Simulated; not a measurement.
# TaN: response to strain

Aim: deform TaN (equal xx and yy strain of -3 %) and compute stress, forces and field gradients with LAPW, PAW and all-electron datasets made for the crystal.

Computed with an electronic-structure code (DFT PBE, scalar-relativistic, unless a step's input says otherwise).

## 1. The starting structure

It takes space group Fm-3m (No. 225, cubic). The conventional cell has a = 4.358 Å, b = 4.358 Å, c = 4.358 Å, α = 90.00°, β = 90.00°, γ = 90.00°. Ta (site symmetry m-3m) has 6 N at 2.18 Å as nearest neighbours. Around N (site symmetry m-3m) lie 6 Ta at 2.18 Å.

Structure file:

```xyz
2
Lattice="0.0000 2.1790 2.1790 2.1790 0.0000 2.1790 2.1790 2.1790 0.0000" Properties=species:S:1:pos:R:3 pbc="T T T"
Ta    2.1790    2.1790    2.1790
N     0.0000    0.0000    0.0000
```

Atoms are numbered in the order of the input: Ta1, N2.

## 2. The deformed structure

Space group Fm-3m before, I4/mmm after.

## 3. LAPW, all electrons

Input file input.yaml:

```yaml
crystal:
  lattice:
    - [0.0, 2.11363, 2.179]
    - [2.11363, 0.0, 2.179]
    - [2.11363, 2.11363, 0.0]
  atoms:
    - { symbol: Ta, position: [0.5, 0.5, 0.5] }
    - { symbol: "N", position: [0.0, 0.0, 0.0] }
kpoints:
  mp_grid: { grid: [9, 9, 9] }
  band_path:
    path:
      - [0.0, 0.0, 0.0]
      - [0.0, 0.5, 0.5]
      - [0.25, 0.75, 0.5]
      - [0.0, 0.5, 0.0]
      - [0.0, 0.0, 0.0]
      - [0.5, 0.5, 0.0]
      - [0.3676125, 0.6323875, 0.0]
      - [-0.3676125, 0.3676125, 0.0]
      - [0.0, 0.0, 0.0]
    npoints: 5
scf:
  occupations: { method: fermi_dirac, width: 0.02 }
hamiltonian:
  xc: pbe
  pseudopotentials: { kind: all_electron, lapw: { basis_error: 0.0005 } }
output:
  forces: true
  stress: true
  eigenvalues: true
```

Command:

```
> dft run input.yaml --threads 1 --pin off --max-ram 3072MiB --backend cpu --events-out ev --progress --plain --runs-dir out
```

What it wrote (excerpt; [...] marks lines left out):

```text
LAPW: plane waves up to 10.559 Å⁻¹, error target 5.0e-4 eV per atom; small_component_spin mean_spin; N in spheres of 0.891 Å, 7 of its electrons in bands, Dirac shells []; Ta in spheres of 1.223 Å, 45 of its electrons in bands, Dirac shells []
[...]
Pseudopotentials: kind: all_electron
Pseudopotential: Ta, LAPW, valence charge 45, Koelling and Harmon's equation, gaussian nucleus
Pseudopotential: N, LAPW, valence charge 7, Koelling and Harmon's equation, gaussian nucleus
Functional definition: PBE
[...]
Crystal: 2 atoms, lattice volume = 19.469 Å³
Basis set: ecut = 424.7775371430384 eV, 371 PW (Γ), exchange–correlation at level 2
Bands: 32, of which v1, the nominal top of the filled ones, is band 26 counted from 1 (25 counted from 0)
Symmetry: 16 space group operations
Space group: I4/mmm (ITA 139), of the structure as read, at distance tolerance 2.7e-5 Å
k-points: 75 of 729
[...]
SCF iter   1: F=—  HF=-426062.456641 eV  |F-HF|=—  |Δ(HF+E_count)|=         —  Δρ=1.39e-1  dr2=4.33e0  ethr=8.32e-3  ⟨swp⟩=2.0  Hψ=15151  notcnv=0
[...]
the basis was enlarged: its passes take 739.0 KiB over the memory plan, 1 of 1 planned eigensolver slots
[...]
SCF iter   8: F=-426060.611888 eV  HF=-426060.611888 eV  |F-HF|=0.00e0  |Δ(HF+E_count)|=   2.04e-7  Δρ=2.97e-6  dr2=1.01e-9  ethr=3.14e-10  ⟨swp⟩=2.0  Hψ=7141  notcnv=0
[...]
NSCF: frozen V_eff on 41 k-points
SCF converged after 8 iterations
Free energy (F): -426060.611888 eV
[...]
E sigma→0 (E₀):  -426060.610997 eV
Entropy (-TS):   -0.001783 eV (-0.892 meV/atom)
Fermi energy:    29.498558 eV
[...]
--- Forces (eV/Å), atoms counted from 1 ---
  atom   1  Ta    -0.00000000     0.00000000    -0.00000000
  atom   2  N      0.00000000    -0.00000000     0.00000000
[...]
--- Stress (GPa, compression-positive) ---
       51.995187       0.000000       0.000000
        0.000000      51.995187       0.000000
        0.000000       0.000000      23.364675
  P = ⅓ Tr σ = 42.4517 GPa (424.517 kbar)
--- Band table (eV; the first three rows and the last of 75) ---
[...]
```

It took 27 s on 1 thread of Intel Xeon Platinum 8375C at 2.90GHz (Ice Lake), shared host; peak memory 0.47 GiB.

In short: pressure 42.45 GPa; no gap.

## 4. PAW with frozen cores

Input file input.yaml:

```yaml
crystal:
  lattice:
    - [0.0, 2.11363, 2.179]
    - [2.11363, 0.0, 2.179]
    - [2.11363, 2.11363, 0.0]
  atoms:
    - { symbol: Ta, position: [0.5, 0.5, 0.5] }
    - { symbol: "N", position: [0.0, 0.0, 0.0] }
kpoints:
  mp_grid: { grid: [9, 9, 9] }
scf:
  occupations: { method: fermi_dirac, width: 0.02 }
hamiltonian:
  xc: pbe
  pseudopotentials: { kind: paw }
output:
  forces: true
  stress: true
  eigenvalues: true
  efg: { contact_densities: true }
```

Command:

```
> dft run input.yaml --threads 1 --pin off --max-ram 3072MiB --backend cpu --events-out ev --progress --plain --runs-dir out
```

What it wrote (excerpt; [...] marks lines left out):

```text
Ta: output.efg is read without spin–orbit coupling, which moves field gradients at and beside such atoms by some per cent and up to a factor of two; PAW files take it under magnetization.noncollinear and magnetization.spin_orbit
[...]
Pseudopotentials: kind: paw
Pseudopotential: Ta, paw, valence charge 13, recommended cutoff 420 eV (normal)
Pseudopotential: N, paw, valence charge 5, recommended cutoff 420 eV (normal)
[... 1 set-up line as earlier in the session ...]
[...]
Crystal: 2 atoms, lattice volume = 19.469 Å³
Basis set: ecut = 420 eV, 371 PW (Γ), exchange–correlation on 48×48×40 points (8 copies of the dense FFT grid, shifted against one another)
Bands: 13, of which v1, the nominal top of the filled ones, is band 9 counted from 1 (8 counted from 0)
[... 2 set-up lines as earlier in the session ...]
k-points: 75 of 729
[...]
--- Forces (eV/Å), atoms counted from 1 ---
  atom   1  Ta     0.00000000    -0.00000000    -0.00000000
  atom   2  N     -0.00000000     0.00000000    -0.00000000
[...]
--- Stress (GPa, compression-positive) ---
       52.302299       0.000000       0.000000
        0.000000      52.302299      -0.000000
        0.000000       0.000000      23.374512
  P = ⅓ Tr σ = 42.6597 GPa (426.597 kbar)
--- PAW observables at the nuclei: V_zz in 10²¹ V/m², potentials from the cell's mean, atoms counted from 1 ---
  atom   1  Ta V_zz =   +15.880820   η = 0.0000   by run symmetry: allowed
            electrostatic potential = -14504.684710 V   contact ρ = 8154419.187790 e/Å³
  atom   2  N  V_zz =    +0.996136   η = 0.0000   by run symmetry: allowed
            electrostatic potential = -532.909914 V   contact ρ = 1413.556149 e/Å³
--- Band table (eV; the first three rows and the last of 75) ---
  k-point 0: bands = ["-45.4802", "-11.7045", "-11.6944", "-11.6944", "4.2628", "19.6412", "19.8148", "19.8148", "21.2205", "21.6323", "21.6323", "23.5568", "24.1859"]
[...]
```

Run time: 3.4 s. Hardware: 1 thread of Intel Xeon Platinum 8375C at 2.90GHz (Ice Lake), shared host; peak memory 0.39 GiB.

This run gives: pressure 42.66 GPa; no gap; Vzz Ta1 15.88 (η = 0.00), N2 1.00 (η = 0.00) (10²¹ V/m²).

## 5. Datasets made for this crystal

input.yaml: that of step 4 with these lines changed.

```diff
@@ -14,3 +14,3 @@
   xc: pbe
-  pseudopotentials: { kind: paw }
+  pseudopotentials: { kind: all_electron, datasets: crystal }
 output:
```

Command:

```
> dft run input.yaml --threads 1 --pin off --max-ram 3072MiB --backend cpu --events-out ev --progress --plain --runs-dir out
```

What it wrote (excerpt; [...] marks lines left out):

```text
[...]
band count auto-derived: 22 (N_el = 32.0; filled up to band 16; 20 by the electrons, moments and atoms)
Ta: output.efg is read without spin–orbit coupling, which moves field gradients at and beside such atoms by some per cent and up to a factor of two; PAW files take it under magnetization.noncollinear and magnetization.spin_orbit
[...]
[... 1 set-up line as earlier in the session ...]
Pseudopotential: Ta, paw, valence charge 27, recommended cutoff 500 eV (normal), Koelling and Harmon's equation, gaussian nucleus
Pseudopotential: N, paw, valence charge 5, recommended cutoff 500 eV (normal), Koelling and Harmon's equation, gaussian nucleus
[... 1 set-up line as earlier in the session ...]
[...]
Crystal: 2 atoms, lattice volume = 19.469 Å³
Basis set: ecut = 500 eV, 531 PW (Γ), exchange–correlation on 48×48×48 points (8 copies of the dense FFT grid, shifted against one another)
[...]
  atom   1  Ta     0.00000000    -0.00000000     0.00000000
  atom   2  N     -0.00000000     0.00000000    -0.00000000
[...]
--- Stress (GPa, compression-positive) ---
       51.995966       0.000000       0.000000
        0.000000      51.995966       0.000000
        0.000000       0.000000      23.366927
  P = ⅓ Tr σ = 42.4530 GPa (424.530 kbar)
--- PAW observables at the nuclei: V_zz in 10²¹ V/m², potentials from the cell's mean, atoms counted from 1 ---
  atom   1  Ta V_zz =   +14.824641   η = 0.0000   by run symmetry: allowed
            electrostatic potential = -14504.247594 V   contact ρ = 8150557.571764 e/Å³
  atom   2  N  V_zz =    +0.991105   η = 0.0000   by run symmetry: allowed
            electrostatic potential = -532.910289 V   contact ρ = 1413.818928 e/Å³
--- Band table (eV; the first three rows and the last of 75) ---
  k-point 0: bands = ["-39.7573", "-5.9736", "-5.9639", "-5.9639", "8.5315", "8.5411", "8.5411", "8.5818", "8.6340", "8.6357", "8.6357", "10.0239", "25.4227", "25.5962", "25.5962", "26.9792", "27.3911", "27.3911", "29.3104", "29.9360"]
[...]
```

Run time: 14 s. Hardware: 1 thread of Intel Xeon Platinum 8375C at 2.90GHz (Ice Lake), shared host; peak memory 0.6 GiB.

In short: pressure 42.45 GPa; no gap; Vzz Ta1 14.82 (η = 0.00), N2 0.99 (η = 0.00) (10²¹ V/m²).

## 6. Stress and forces compared

Stress (GPa, compression positive):

| method | xx | yy | zz | yz | xz | xy |
| --- | --- | --- | --- | --- | --- | --- |
| LAPW | 52.00 | 52.00 | 23.36 | 0.00 | 0.00 | 0.00 |
| PAW | 52.30 | 52.30 | 23.37 | 0.00 | 0.00 | 0.00 |
| crystal datasets | 52.00 | 52.00 | 23.37 | 0.00 | 0.00 | 0.00 |

| method | pressure (GPa) | Vzz Ta1 (10²¹ V/m²) | Vzz N2 (10²¹ V/m²) | SCF cycles, all passes |
| --- | --- | --- | --- | --- |
| LAPW | 42.45 | – | – | 8 |
| PAW | 42.66 | 15.88 | 1.00 | 6 |
| crystal datasets | 42.45 | 14.82 | 0.99 | 9 |

## 7. What came out

```
                                 quantity                                              value
                                 pressure  LAPW 42.45, PAW 42.66, crystal datasets 42.45 GPa
largest shear or deviatoric stress (LAPW)                                          19.09 GPa
```

**Reading.** The largest part of the stress beyond the pressure is 19.09 GPa in size, in the zz component; the atoms are carried along and not relaxed. No run of the undeformed cell stands beside it, so the pressure holds what the given cell had before the change. PAW: stress within 0.31 GPa of LAPW. Crystal datasets: stress within 0.01 GPa of LAPW. Spin-orbit coupling is left out, though the cell holds Ta; in elements this heavy it can shift bands and gaps by tenths of an eV.
